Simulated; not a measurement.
**SiO2: further runs on a relaxed guess**

The task, for SiO2: see whether it has a gap, which orbitals make up the states near it and how charge is shared, tighten the relaxation and compute its phonons.

Program: an electronic-structure code. Level of theory: DFT PBE, scalar-relativistic, plane waves, PAW. These are calculated values, not measurements.

1 further run of the same task is left out (set aside as unsound or not needed).

## Step 1: The structure to begin with

Symmetry: C2/m, No. 12, monoclinic system. Conventional cell: a = 5.010 Å, b = 7.689 Å, c = 4.741 Å, α = 90.00°, β = 117.42°, γ = 90.00°. Around Si (site symmetry 2) lie 6 O at 1.77 to 1.83 Å. Around Si (site symmetry 2/m) lie 6 O at 1.76 to 1.82 Å. O (site symmetry m) has 3 Si at 1.76 to 1.83 Å as nearest neighbours. O (site symmetry 1) has 3 Si at 1.77 to 1.82 Å as nearest neighbours.

As a file:

```cif
data_structure
_symmetry_space_group_name_H-M 'C2/m'
_symmetry_Int_Tables_number 12
_cell_length_a 5.0097
_cell_length_b 7.6885
_cell_length_c 4.7412
_cell_angle_alpha 90.000
_cell_angle_beta 117.422
_cell_angle_gamma 90.000
_cell_volume 162.10
loop_
_atom_site_label
_atom_site_type_symbol
_atom_site_symmetry_multiplicity
_atom_site_Wyckoff_symbol
_atom_site_fract_x
_atom_site_fract_y
_atom_site_fract_z
_atom_site_occupancy
Si1 Si 4 g 0.50000 0.17928 0.00000 1
Si2 Si 2 d 0.50000 0.00000 0.50000 1
O1 O 4 i 0.69447 0.00000 0.27149 1
O2 O 8 j 0.71219 0.16944 0.78281 1
```

The cell was relaxed beforehand at this level, from a generated guess; it needn't be the stable form of this composition. At a tolerance of 0.02 Å it has space group C2/m (No. 12); it has 9.01 Å³/atom, an uncorrected energy of -2.50 eV/atom over the elements.

## Step 2: Bands, states and charges

File input.yaml:

```yaml
crystal:
  lattice:
    - [2.5048538206, -3.8442681001, 0.0003972253]
    - [2.5048538206, 3.8442681001, 0.0003972253]
    - [-2.1841935596, 0.0, 4.2081585587]
  atoms:
    - { symbol: Si, position: [0.3207196339, 0.6792803661, 0.0] }
    - { symbol: Si, position: [0.6792803661, 0.3207196339, 0.0] }
    - { symbol: Si, position: [0.5, 0.5, 0.5] }
    - { symbol: O, position: [0.694468445, 0.694468445, 0.2714888063] }
    - { symbol: O, position: [0.5427436433, 0.8816269876, 0.782812463] }
    - { symbol: O, position: [0.1183730124, 0.4572563567, 0.217187537] }
    - { symbol: O, position: [0.4572563567, 0.1183730124, 0.217187537] }
    - { symbol: O, position: [0.8816269876, 0.5427436433, 0.782812463] }
    - { symbol: O, position: [0.305531555, 0.305531555, 0.7285111937] }
basis:
  ecutwfc: 420
kpoints:
  mp_grid: { grid: [6, 6, 6] }
  band_path:
    path:
      - [[0.0, 0.0, 0.0], [-0.5, 0.5, 0.0], [-0.5, 0.5, 0.5], [0.0, 0.0, 0.5], [0.0, 0.0, 0.0]]
      - [[-0.5, 0.0, 0.5], [0.0, 0.0, 0.0], [-0.5, 0.0, 0.0]]
    npoints: 14
hamiltonian:
  xc: pbe
scf:
  occupations: { method: gaussian, width: 0.02 }
  n_extra_bands: 22
output:
  forces: true
  stress: true
  eigenvalues: true
  populations: true
  dos: { projected: true, de: 0.02, nscf_kmesh: { grid: [9, 9, 9] } }
  bader: true
  write_density: true
  write_potential: true
  elf: true
  volumetric_format: npy
```

The run is started by

```console
$ dft run input.yaml --threads 1 --pin off --max-ram 2560MiB --backend cpu --events-out ev --progress --plain --runs-dir out
```

Output:

```text
Warning: RAYON_NUM_THREADS=1 ignored (pool sized by the plan → 1); use --threads N
scf.n_extra_bands = 22 over 24 filled bands (N_el = 48.0): the run solves 46 bands
Engine: dft, x86_64-unknown-linux-gnu
Pseudopotentials: kind: paw
Pseudopotential: Si, paw, valence charge 4, recommended cutoff 420 eV (normal), Si.paw
Pseudopotential: O, paw, valence charge 6, recommended cutoff 420 eV (normal), O.paw
Functional definition: PBE
  parameter kappa = 0.804
  parameter beta = 0.06672455060314922
  exchange = pbe_x(kappa = kappa, mu = beta*pi^2/3)
  correlation = pbe_c(beta = beta)
Crystal: 9 atoms, lattice volume = 81.050 Å³
Basis set: ecut = 420 eV, 1585 PW (Γ), exchange–correlation on 64×64×64 points (8 copies of the dense FFT grid, shifted against one another)
Bands: 46, of which v1, the nominal top of the filled ones, is band 24 counted from 1 (23 counted from 0)
Symmetry: 4 space group operations
Space group: C2/m (ITA 12), of the structure as read, at distance tolerance 4.3e-5 Å
k-points: 68 of 216
Non-local potential: Si, projectors of the file, l = 0: 2, l = 1: 2, l = 2: 2
Non-local potential: O, projectors of the file, l = 0: 2, l = 1: 2, l = 2: 1
PAW form: soft (Blöchl's): semilocal exchange-correlation on the pseudo side does not see the compensation charge
PAW one-centre angular grid: Si, 110 points (default); XC on 64 Gauss nodes
PAW one-centre angular grid: O, 110 points (default); XC on 64 Gauss nodes
Initial density: superposition of atomic densities (neutral atoms: chi_scale 0, normalization atom), corrected by the library's trained network
Initial wavefunctions: pseudopotential atomic-orbital guess
Functional: x = pbe(κ = 0.804, μ = 0.2195149727645171), c = pbe(β = 0.06672455060314922)
SCF iter   1: F=—  HF=-5319.739986 eV  |F-HF|=—  |Δ(HF+E_count)|=         —  Δρ=3.66e-3  dr2=6.91e-3  ethr=1.77e-3  ⟨swp⟩=6.5  Hψ=16165  notcnv=0  defer=276
preconditioner: auto → none  [insulator: Δε(μ)=5.744 eV  Ē_g=20.994 eV  σ=0.020 eV  W_gap=1.00  n_scr=16 (ndim 8)  ℏωp=28.6 eV  f_vac=0.030  D(μ)=0.00/eV (n_scr^D=0)  ε∞_Penn≈2.9]
SCF iter   2: F=—  HF=-5319.740210 eV  |F-HF|=—  |Δ(HF+E_count)|=   2.24e-4  Δρ=1.93e-3  dr2=1.52e-3  ethr=1.44e-5  ⟨swp⟩=2.0  Hψ=5199  notcnv=0  defer=1110
SCF iter   3: F=—  HF=-5319.740422 eV  |F-HF|=—  |Δ(HF+E_count)|=   2.12e-4  Δρ=9.32e-4  dr2=3.20e-4  ethr=3.16e-6  ⟨swp⟩=2.0  Hψ=3625  notcnv=0  defer=1110
SCF iter   4: F=—  HF=-5319.740560 eV  |F-HF|=—  |Δ(HF+E_count)|=   1.38e-4  Δρ=2.83e-4  dr2=3.36e-5  ethr=6.67e-7  ⟨swp⟩=2.2  Hψ=3235  notcnv=0  defer=1110
SCF iter   5: F=—  HF=-5319.740602 eV  |F-HF|=—  |Δ(HF+E_count)|=   4.20e-5  Δρ=8.54e-5  dr2=1.97e-6  ethr=7.00e-8  ⟨swp⟩=2.1  Hψ=3374  notcnv=0  defer=1110
SCF iter   6: F=—  HF=-5319.740604 eV  |F-HF|=—  |Δ(HF+E_count)|=   2.38e-6  Δρ=2.37e-5  dr2=1.68e-7  ethr=4.11e-9  ⟨swp⟩=2.0  Hψ=3386  notcnv=0  defer=1110
SCF iter   7: F=-5319.740605 eV  HF=-5319.740605 eV  |F-HF|=1.07e-8  |Δ(HF+E_count)|=   2.71e-7  Δρ=5.94e-6  dr2=1.10e-8  ethr=2.08e-10  ⟨swp⟩=15.1  Hψ=24090  notcnv=0
SCF 1 converged in 7 iterations: F = -5319.740605 eV  dr2 = 1.10e-8
NSCF: frozen V_eff on 86 k-points
NSCF: frozen V_eff on 205 k-points
SCF converged after 7 iterations
Free energy (F): -5319.740605 eV
Harris-Foulkes:  -5319.740605 eV  (|F-HF|=1.07e-8)
Internal energy: -5319.740605 eV  (E = F + TS)
E sigma→0 (E₀):  -5319.740605 eV
Fermi energy:    10.240925 eV
--- Per-component energies (eV) ---
  E_band       = -6.396813
  E_kinetic    = 1214.024745
  E_local      = -2241.314840  (includes V_loc(G=0)·N_el)
  E_nonlocal   = 353.439680
  E_hartree    = 805.807816
  E_xc         = -616.412535
  E_vxc        = -717.217666  (∫ρ·V_xc dr)
  E_paw        = -2490.907281  (= ΣΔE_a)
  E_vpaw       = -226.961597  (= ΣTr[D̂ρ^β])
  E_aug_tail   = 0.015248  (compensation charges beyond the density's cutoff)
  E_ewald      = -2344.393436
  E_smearing   = -0.000000  (= −TS)
  E_closure    = 0.000000  (closes the sum)
  Σ components = -5319.740605   (vs F -5319.740605, Δ=0.00e0)
--- Forces (eV/Å), atoms counted from 1 ---
  atom   1  Si     0.00000000     0.00156527     0.00000000
  atom   2  Si    -0.00000000    -0.00156527     0.00000000
  atom   3  Si     0.00000000     0.00000000    -0.00000000
  atom   4  O     -0.00178738    -0.00000000     0.00074686
  atom   5  O     -0.00170780    -0.00010025     0.00064039
  atom   6  O      0.00170780    -0.00010025    -0.00064039
  atom   7  O      0.00170780     0.00010025    -0.00064039
  atom   8  O     -0.00170780     0.00010025     0.00064039
  atom   9  O      0.00178738     0.00000000    -0.00074686
  max |Σ_I F_I| component: 1.73e-18 eV/Å
--- Stress (GPa, compression-positive) ---
       -0.023104      -0.000000       0.008542
       -0.000000      -0.011014       0.000000
        0.008542       0.000000      -0.019781
  P = ⅓ Tr σ = -0.0180 GPa (-0.180 kbar)
--- Band table (eV; the first three rows and the last of 68) ---
  k-point 0: bands = ["-13.9775", "-11.0623", "-10.8409", "-10.3645", "-10.2509", "-9.6173", "-2.5688", "-1.6550", "0.8087", "0.9156", "1.2766", "1.8221", "2.8598", "3.2697", "3.9501", "4.2443", "4.2898", "5.5640", "5.5650", "5.8231", "6.4437", "6.5990", "7.0415", "7.3750", "13.1069", "15.9863", "16.8234", "16.8808", "18.7988", "19.3908", "19.5205", "19.9974", "20.0564", "20.5739", "21.3717", "21.5869", "21.6016", "21.7332", "21.9345", "22.7702", "23.7015", "23.9286", "24.6936", "25.0355", "25.0685", "25.3281"]
  k-point 1: bands = ["-13.8596", "-11.3046", "-10.9655", "-10.4099", "-10.0991", "-9.5677", "-2.1554", "-1.6943", "0.6964", "0.7569", "1.2834", "1.7157", "2.9701", "3.0446", "4.2644", "4.4766", "4.6674", "5.3509", "5.4842", "5.8563", "6.0537", "6.5925", "6.9217", "7.2433", "13.6185", "15.7661", "16.4958", "16.6568", "19.0749", "19.3188", "19.4761", "19.9364", "20.1737", "20.3616", "21.2360", "21.5731", "21.6128", "21.9725", "22.5956", "22.6713", "23.2449", "23.8160", "24.7641", "24.8930", "25.1293", "25.3222"]
  k-point 2: bands = ["-13.5464", "-11.8492", "-11.1313", "-10.4864", "-9.8782", "-9.4768", "-1.7240", "-1.1893", "0.1703", "0.4082", "1.2992", "2.0132", "2.9830", "3.3752", "3.8760", "4.5789", "5.1517", "5.1890", "5.2601", "5.7020", "6.0684", "6.6090", "6.6654", "6.9949", "14.6132", "15.4753", "16.0987", "16.4527", "18.3974", "18.7889", "19.6090", "19.9439", "20.3762", "20.8361", "21.2755", "21.4623", "21.6624", "22.2263", "22.3218", "22.5532", "23.4144", "23.4299", "24.5265", "24.7547", "25.2904", "25.7257"]
  k-point 67: bands = ["-12.1402", "-12.1298", "-12.0166", "-10.6133", "-10.3430", "-10.0277", "-0.8343", "-0.2776", "0.9652", "1.4624", "1.6764", "2.1675", "2.4719", "2.8734", "3.8843", "4.1154", "4.7271", "5.1029", "5.1614", "5.2631", "5.4991", "6.0460", "6.5556", "6.6632", "15.3281", "16.1186", "16.3363", "18.1604", "18.1637", "18.4251", "18.9312", "19.6451", "19.6573", "20.0221", "20.0723", "21.1776", "21.3845", "21.6763", "22.1334", "22.5436", "22.7734", "23.0980", "24.8831", "25.3006", "26.1753", "26.9128"]
--- Löwdin populations: 9 sites ---
  site symbol       q [e]
     0     Si      2.3496
     1     Si      2.3496
     2     Si      2.3611
     3      O      6.7140
     4      O      6.7212
     5      O      6.7212
     6      O      6.7212
     7      O      6.7212
     8      O      6.7140
  spilling = 0.013060 (of n_electrons = 48.000000)
--- Bader charges: 9 sites ---
  site symbol  charge [e]  shift [e]
     0     Si      3.2524     0.0128
     1     Si      3.2524     0.0128
     2     Si      3.2594     0.0114
     3      O     -1.6168     0.0065
     4      O     -1.6326     0.0060
     5      O     -1.6326     0.0060
     6      O     -1.6326     0.0060
     7      O     -1.6326     0.0060
     8      O     -1.6168     0.0065
  estimated error of the sums over rays = 5.1e-4 e
```

It took 2.5 min on 1 thread of Intel Xeon Platinum 8259CL at 2.50GHz (Skylake/Cascade Lake), shared host; peak memory 0.69 GiB.

Per atom:

```csv
atom,Löwdin electrons,Bader charge (e),Bader volume (Å³)
Si1,2.35,+3.25,2.7
Si2,2.35,+3.25,2.7
Si3,2.36,+3.26,2.8
O4,6.71,-1.62,12.2
O5,6.72,-1.63,12.1
O6,6.72,-1.63,12.1
O7,6.72,-1.63,12.1
O8,6.72,-1.63,12.1
O9,6.71,-1.62,12.2
```

The Löwdin counts miss 0.63 of the 48 electrons, which the atomic orbitals do not span, so they are no charges.

From bands.tsv, the levels nearest the gap at the path's corners, in eV from the valence-band top:

```tsv
point	band 21	band 22	band 23	band 24	band 25	band 26	band 27	band 28
Γ	-0.93	-0.78	-0.33	0.00	5.73	8.61	9.45	9.51
Y	-1.40	-0.86	-0.46	-0.24	7.90	8.70	9.10	9.34
M	-1.88	-1.33	-0.82	-0.71	7.95	8.74	8.96	10.79
A	-1.11	-0.95	-0.72	-0.51	7.88	8.05	8.43	9.14
Γ	-0.93	-0.78	-0.33	0.00	5.73	8.61	9.45	9.51
L2	-1.20	-0.68	-0.66	-0.15	7.06	8.38	9.22	9.55
Γ	-0.93	-0.78	-0.33	0.00	5.73	8.61	9.45	9.51
V2	-1.72	-1.20	-0.82	-0.80	8.10	8.57	9.01	9.81
```

Highest filled and lowest empty level along the path:

```
distance (1/Å)  highest filled (eV)  lowest empty (eV)
          0.00                 0.00               5.73
          0.23                -0.13               6.20
          0.47                -0.27               7.23
          0.70                -0.25               7.93
          0.92                -0.26               7.91
          1.14                -0.36               7.98
          1.35                -0.54               7.99
          1.56                -0.71               7.95
          1.80                -0.86               8.00
          2.03                -0.93               8.07
          2.26                -0.58               7.88
          2.49                -0.48               7.72
          2.70                -0.31               6.95
          2.91                -0.10               6.12
          3.13                 0.00               5.73
          3.31                -0.16               7.12
          3.56                -0.15               6.83
          3.80                -0.03               6.01
          4.04                -0.01               5.76
          4.28                -0.22               6.34
          4.51                -0.50               7.30
          4.74                -0.74               8.06
```

States per cell in windows of 1 eV, from dos.tsv and pdos.tsv (zero at the valence-band top):

```
from  to  total  Si 3s  Si 3p  O 2s  O 2p
  -7  -6   3.84   0.17   0.66  0.21  2.76
  -6  -5   3.38   0.08   0.54  0.19  2.54
  -5  -4   3.11   0.07   0.36  0.14  2.50
  -4  -3   4.38   0.07   0.43  0.11  3.70
  -3  -2   5.52   0.04   0.22  0.08  5.05
  -2  -1   6.06   0.02   0.09  0.06  5.77
  -1   0   4.87   0.01   0.04  0.04  4.71
   0   1   0.00   0.00   0.00  0.00  0.00
   1   2   0.00   0.00   0.00  0.00  0.00
   2   3   0.00   0.00   0.00  0.00  0.00
   3   4   0.00   0.00   0.00  0.00  0.00
   4   5   0.00   0.00   0.00  0.00  0.00
   5   6   0.01   0.01   0.00  0.00  0.00
   6   7   0.24   0.12   0.01  0.07  0.03
   7   8   1.58   0.79   0.10  0.23  0.34
   8   9   2.79   1.25   0.35  0.26  0.62
   9  10   2.99   0.60   1.23  0.38  0.44
```

Below -7 eV lie 17 or so more states.

The maps below are laid out on this run's own conventional cell (a, b, c = 5.010, 7.689, 4.741 Å).

Density in a lattice plane of the grid's cell (edges 5.01 and 4.74 Å, at 0.000 of the third edge), which holds Si and O.

Ten even steps from '0' (0.02 e/Å³) to '9' (7.36 e/Å³):
```
000000000000000000000000
000000011111000000000000
000000134431000000000000
000002578741000000000000
000014899631000000000000
000025886311000000000000
000013432110000000000000
000001111000000000000000
000000000000000000000000
000000000000000011110000
000000000000001123431000
000000000000011368852000
000000000000013699841000
000000000000014787520000
000000000000013443100000
000000000000011111000000
000000000000000000000000
000000000000000000000000
```
Columns run along the first of these edges and rows up along the second, over one cell in 24 and 18 even steps from the bottom left corner. Atoms in the plane (fractional): Si at (0.50, 0.50), O at (0.69, 0.27), O at (0.31, 0.73).

ELF in the same plane.

Ten even steps from ' ' (0.00) to '@' (0.89):
```
            ..::========::..                    
        ..--++####%%%%##++::..                  
      ::++##%%%%%%%%%%%%**::..                  
    --**%%@@%%**++**%%%%**::..........          
  ..**%%@@@@##--==##%%%%++::..........          
  --##@@@@@@##**##@@@@%%==....::::::..          
  ::##@@@@@@@@@@@@@@@@**::  ............        
  ..++%%@@@@@@@@@@%%++::....  ..::::----::::..  
    --++**##******--..::==::..--******##**++--  
    ..::::----::::..  ....::++%%@@@@@@@@@@%%++..
          ............  ::**@@@@@@@@@@@@@@@@##::
            ..::::::....==%%@@@@##**##@@@@@@##--
            ..........::++%%%%##==--##@@@@%%**..
            ..........::**%%%%**++**%%@@%%**--  
                    ..::**%%%%%%%%%%%%##++::    
                    ..::++##%%%%####++--..      
                      ..::========::..          
                  ..............                
```
Columns run along the first of these edges and rows up along the second, over one cell in 24 and 18 even steps from the bottom left corner. Atoms in the plane (fractional): Si at (0.50, 0.50), O at (0.69, 0.27), O at (0.31, 0.73).

Both are smooth fields of the valence electrons: close to the nuclei they are not physical.

Maxima of ELF outside the ion cores: 0.89 in the shell around O, 0.7 Å from O; 0.86 on the O–Si line, 0.8 Å from O; 0.85 beside O, off the lines to its neighbours, 0.6 Å from O.

## Step 3: A stricter relaxation, on the response runs' mesh and smearing

input.yaml: that of step 2 with these lines changed.

```diff
@@ -19,7 +19,2 @@
   mp_grid: { grid: [6, 6, 6] }
-  band_path:
-    path:
-      - [[0.0, 0.0, 0.0], [-0.5, 0.5, 0.0], [-0.5, 0.5, 0.5], [0.0, 0.0, 0.5], [0.0, 0.0, 0.0]]
-      - [[-0.5, 0.0, 0.5], [0.0, 0.0, 0.0], [-0.5, 0.0, 0.0]]
-    npoints: 14
 hamiltonian:
@@ -27,4 +22,3 @@
 scf:
-  occupations: { method: gaussian, width: 0.02 }
-  n_extra_bands: 22
+  occupations: { method: fixed }
 output:
@@ -33,8 +27,6 @@
   eigenvalues: true
-  populations: true
-  dos: { projected: true, de: 0.02, nscf_kmesh: { grid: [9, 9, 9] } }
-  bader: true
-  write_density: true
-  write_potential: true
-  elf: true
-  volumetric_format: npy
+relax:
+  adjacent_minimum: "off"
+  f_tol: 0.001
+  max_steps: 60
+  cell: { stress_tol: 0.01 }
```

The run is started by

```console
$ dft run input.yaml --threads 1 --pin off --max-ram 2560MiB --backend cpu --events-out ev --progress --plain --runs-dir out
```

Output, shortened:

```text
Warning: RAYON_NUM_THREADS=1 ignored (pool sized by the plan → 1); use --threads N
[...]
[... 4 set-up lines as earlier in the session ...]
[...]
Crystal: 9 atoms, lattice volume = 81.050 Å³
[...]
    - { symbol: O, position: [0.6944504113656715, 0.6944504113656715, 0.2714970113855083] }
    - { symbol: O, position: [0.5427304319789175, 0.8816150704953623, 0.782815642453258] }
    - { symbol: O, position: [0.11838492950463775, 0.45726956802108265, 0.2171843575467419] }
    - { symbol: O, position: [0.45726956802108265, 0.11838492950463775, 0.2171843575467419] }
    - { symbol: O, position: [0.8816150704953623, 0.5427304319789175, 0.782815642453258] }
    - { symbol: O, position: [0.30554958863432874, 0.30554958863432874, 0.7285029886144916] }
```

Wall time 70 s (1 thread of Intel Xeon Platinum 8259CL at 2.50GHz (Skylake/Cascade Lake), shared host); peak memory 0.49 GiB.

Step by step:

| step | E - E(step 1) (eV/cell) | largest force component (eV/Å) | pressure (GPa) | volume (Å³) |
| --- | --- | --- | --- | --- |
| 1 | 0.0000 | 0.0019 | -0.02 | 81.05 |
| 2 | 0.0000 | 0.0014 | -0.01 | 81.05 |
| 3 | 0.0000 | 0.0008 | 0.00 | 81.05 |
| 4 | 0.0000 | 0.0008 | 0.00 | 81.05 |
| 5 | 0.0000 | 0.0036 | 0.00 | 81.04 |
| 6 | 0.0000 | 0.0005 | 0.00 | 81.05 |
| 7 | 0.0000 | 0.0005 | 0.00 | 81.05 |

Step 1 is the start. Steps 4, 7 each repeat the geometry before them on a plane-wave basis chosen anew, so the energy can jump there without any move.

Lengths and angles in the start's conventional setting:

|  | before | after | change |
| --- | --- | --- | --- |
| a (Å) | 5.010 | 5.010 | 0.0 % |
| b (Å) | 7.689 | 7.688 | 0.0 % |
| c (Å) | 4.741 | 4.741 | 0.0 % |
| volume (Å³/atom) | 9.01 | 9.01 | 0.0 % |
| shortest distance (Å) | 1.759 | 1.759 | 0.0 % |
| space group (0.01 Å) | C2/m | C2/m | same |

Forces and stress were held to the start's 4 operations: a distortion of lower symmetry was not tested.

[end of part 1 of 3]
